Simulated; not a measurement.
The system is Cu3O2.

```
Cu O
1.0
    -2.02298    2.02298    3.67362
     2.02298   -2.02298    3.67362
     2.02298    2.02298   -3.67362
Cu O
3 2
Direct
  0.00000 0.00000 0.00000
  0.75000 0.25000 0.50000
  0.25000 0.75000 0.50000
  0.50000 0.00000 0.50000
  0.00000 0.50000 0.50000
```

The cell comes from a database or a generator and needn't be the stable form of this composition.

Base run:

| Property | Result |
| --- | --- |
| Program | unnamed code |
| Functional | LDA |
| Potentials or basis | built-in PAW |
| Cutoff | 420 eV (not typed: the program's choice for these potentials) |
| k mesh | 9 × 9 × 9 |
| Occupations | fermi-dirac, width 0.05 eV |
| Spin | no spin polarisation |

Its results: band gap on the k mesh none (metal or under the smearing width); pressure -11.8 GPa.

**Question.** The run is repeated on the same cell with these changes: functional from LDA to r2SCAN; cutoff from 420 eV (not typed: the program's choice for these potentials) to 500 eV (not typed: the program's choice for these potentials). What comes out?

**Answer.** Band gap on the k mesh none (metal or under the smearing width); pressure -4.6 GPa.

Caveats: an odd number of electrons without spin polarisation forces a metal; a magnetic or distorted state may lie lower; the run has no spin polarisation; semilocal functionals often make such compounds metallic where correlation or magnetic order opens a gap, which also shifts bond lengths; the PAW data sets come from PBE, with cores solved anew for the run's functional, which leaves a small shift of forces and pressure.

Wall-clock times with 5 atoms in the input: LDA band structure, 19 s; r2SCAN band structure, 34 s. They ran on 2 threads of Arm Neoverse V1. Launch command: `dft run input.yaml --threads 2 --pin off --max-ram 5632MiB --backend cpu --events-out ev --progress --plain --runs-dir out`. This isn't a like-for-like benchmark. The hosts were shared, and the program was a development build.
